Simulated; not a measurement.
Nudged elastic band run: H12Cl4O4F, charge -1

input.yaml

```yaml
crystal:
  lattice:
    - [-4.78187, -2.760814, 3.483194]
    - [4.78187, -2.760814, 3.483194]
    - [0.0, 5.521628, 3.483194]
  atoms:
    - { symbol: H, position: [0.2832266, 0.44824154, 0.40117302] }
    - { symbol: H, position: [0.44966053, 0.28759471, 0.4017328] }
    - { symbol: H, position: [0.42368743, 0.42678945, 0.12304589] }
    - { symbol: Cl, position: [0.05863539, 0.05713409, 0.00045585] }
    - { symbol: O, position: [0.41610618, 0.41904102, 0.34605963] }
    - { symbol: H, position: [0.78549498, 0.95666096, 0.51437792] }
    - { symbol: H, position: [0.95637984, 0.7812353, 0.51401126] }
    - { symbol: H, position: [0.85101323, 0.84924285, 0.30194906] }
    - { symbol: Cl, position: [0.43945135, 0.44292554, -0.08922367] }
    - { symbol: O, position: [0.91485991, 0.91187673, 0.44901918] }
    - { symbol: H, position: [0.85833723, 0.57576123, 1.04818384] }
    - { symbol: H, position: [0.98350071, 0.34178997, 1.01561371] }
    - { symbol: H, position: [0.98321859, 0.50488829, 0.8353677] }
    - { symbol: Cl, position: [0.50343406, 0.00398407, 0.54762656] }
    - { symbol: O, position: [0.97563695, 0.49482823, 0.99105814] }
    - { symbol: H, position: [0.3440989, 0.98557476, 1.01590049] }
    - { symbol: H, position: [0.57760941, 0.86059736, 1.04870468] }
    - { symbol: H, position: [0.50880885, 0.9877569, 0.83715827] }
    - { symbol: Cl, position: [-0.00156161, 0.49759463, 0.54547735] }
    - { symbol: O, position: [0.49764748, 0.97898944, 0.99263001] }
    - { symbol: F, position: [0.7376318, 0.73737184, 0.13624143] }
total_charge: -1
basis:
  ecutwfc: 420.0
kpoints:
  mp_grid: { grid: [2, 2, 2] }
hamiltonian:
  xc: pbe
  dispersion: d3bj
scf:
  occupations: { method: gaussian, width: 0.02 }
  lower_state_search: "off"
neb:
  images: 7
  f_tol: 0.03
  initial_path: idpp
  max_iterations: 38
  spring: { min: 2.0, max: 10.0 }
  final_atoms:
    - { symbol: H, position: [0.2393214, 0.44176207, 0.44525544] }
    - { symbol: H, position: [0.45457329, 0.29805409, 0.48023221] }
    - { symbol: H, position: [0.42731113, 0.440822, 0.28169361] }
    - { symbol: Cl, position: [-0.07938477, 0.01859603, 0.02973434] }
    - { symbol: O, position: [0.39694046, 0.433584, 0.43291824] }
    - { symbol: H, position: [0.8617176, 1.03493279, 0.51764444] }
    - { symbol: H, position: [1.09432149, 0.92330212, 0.57068618] }
    - { symbol: H, position: [1.00627893, 1.00067632, 0.32749814] }
    - { symbol: Cl, position: [0.47771284, 0.45129102, -0.00200992] }
    - { symbol: O, position: [1.0128233, 1.02364337, 0.48311088] }
    - { symbol: H, position: [0.75790949, 0.45136707, 0.91430514] }
    - { symbol: H, position: [0.92679924, 0.2822632, 0.92388864] }
    - { symbol: H, position: [0.92227295, 0.44335237, 0.72377933] }
    - { symbol: Cl, position: [0.58077578, 0.06287088, 0.54419383] }
    - { symbol: O, position: [0.90573646, 0.42943081, 0.8811095] }
    - { symbol: H, position: [0.32238488, 0.87742516, 0.83506631] }
    - { symbol: H, position: [0.46684836, 0.76333044, 1.02764751] }
    - { symbol: H, position: [0.58053524, 0.97391275, 0.98435514] }
    - { symbol: Cl, position: [-0.04367916, 0.4869445, 0.44729173] }
    - { symbol: O, position: [0.44171161, 0.90825511, 1.00077819] }
    - { symbol: F, position: [1.21319327, 0.81715513, -0.29360462] }
  order_check: true
```

Run as:

```bash
$ dft run input.yaml --threads 1 --pin off --max-ram 3072MiB --backend cpu --events-out ev --progress --plain --runs-dir out
```

Output, in part (warnings, iteration lines):

```
NEB end point (image 0): max|allowed force component| = 1.006e-2 eV/Å (the criterion of neb.relax_end_points is 1.000e-2)
NEB iter   1: max|band force component| = 2.720e0 eV/Å  barrier→ = 4.8499 eV  barrier← = 5.0966 eV  Δτ_max = 0.2000 Å  (85 SCF iters)
NEB iter   2: max|band force component| = 1.955e0 eV/Å  barrier→ = 3.1678 eV  barrier← = 3.4145 eV  Δτ_max = 0.2000 Å  (64 SCF iters)
NEB iter   3: max|band force component| = 1.551e0 eV/Å  barrier→ = 2.1954 eV  barrier← = 2.4420 eV  Δτ_max = 0.2000 Å  (62 SCF iters)
NEB iter   4: max|band force component| = 1.528e0 eV/Å  barrier→ = 1.6746 eV  barrier← = 1.9213 eV  Δτ_max = 0.2000 Å  (60 SCF iters)
NEB iter   5: max|band force component| = 2.014e0 eV/Å  barrier→ = 1.4069 eV  barrier← = 1.6535 eV  Δτ_max = 0.1129 Å  (59 SCF iters)
NEB iter   6: max|band force component| = 2.018e0 eV/Å  barrier→ = 1.1254 eV  barrier← = 1.3721 eV  Δτ_max = 0.0504 Å  (56 SCF iters)
NEB iter   7: max|band force component| = 1.184e0 eV/Å  barrier→ = 0.9814 eV  barrier← = 1.2280 eV  Δτ_max = 0.0509 Å  (54 SCF iters)
NEB iter   8: max|band force component| = 1.114e0 eV/Å  barrier→ = 0.8345 eV  barrier← = 1.0812 eV  Δτ_max = 0.1036 Å  (55 SCF iters)
[... lines left out ...]
NEB iter  38: max|band force component| = 3.469e-1 eV/Å  barrier→ = -0.0127 eV  barrier← = 0.2340 eV  CI = image 4  Δτ_max = 0.2000 Å  (55 SCF iters)
Error: NEB band did not converge after 38 iterations: max|band force component| = 3.47e-1 eV/Å (threshold 3.0e-2); raise `neb.max_iterations` in a new run, which can start from the last band evaluated (`neb.initial_path`, with `crystal.atoms` and `neb.final_atoms` set to its first and last images), …
```

It did not converge within its limit. The band didn't meet its force threshold, so its energies are provisional: the largest band force was still 0.35 eV/Å, and over the last iterations the top stayed at 0.00 eV. Neighbouring images lie up to 2.5 Å apart, so the band is torn or far too coarse. Inner images lie below an end point, which means an intermediate or an end that isn't the lowest structure nearby. Limits of this set-up: charged cell in a uniform background, uncorrected.

Final band (atoms are numbered from 1 in the order of the input):

| image | path coordinate (Å) | energy (eV) | H3–Cl9 (Å) | H3–O5 (Å) |
| --- | --- | --- | --- | --- |
| 0 | 0.00 | 0.000 | 1.41 | 1.46 |
| 1 | 2.38 | -0.363 | 1.82 | 1.05 |
| 2 | 4.75 | -0.296 | 1.81 | 1.07 |
| 3 | 7.13 | -0.264 | 1.82 | 1.05 |
| 4 | 9.50 | -0.013 | 1.91 | 1.03 |
| 5 | 11.92 | -0.025 | 2.06 | 1.01 |
| 6 | 14.46 | -0.291 | 2.04 | 1.01 |
| 7 | 16.99 | -0.073 | 1.95 | 1.02 |
| 8 | 19.52 | -0.247 | 1.91 | 1.02 |

Run time: 23 min on 1 thread of Arm Neoverse V2, with other jobs on the host, peak memory 0.82 GiB.
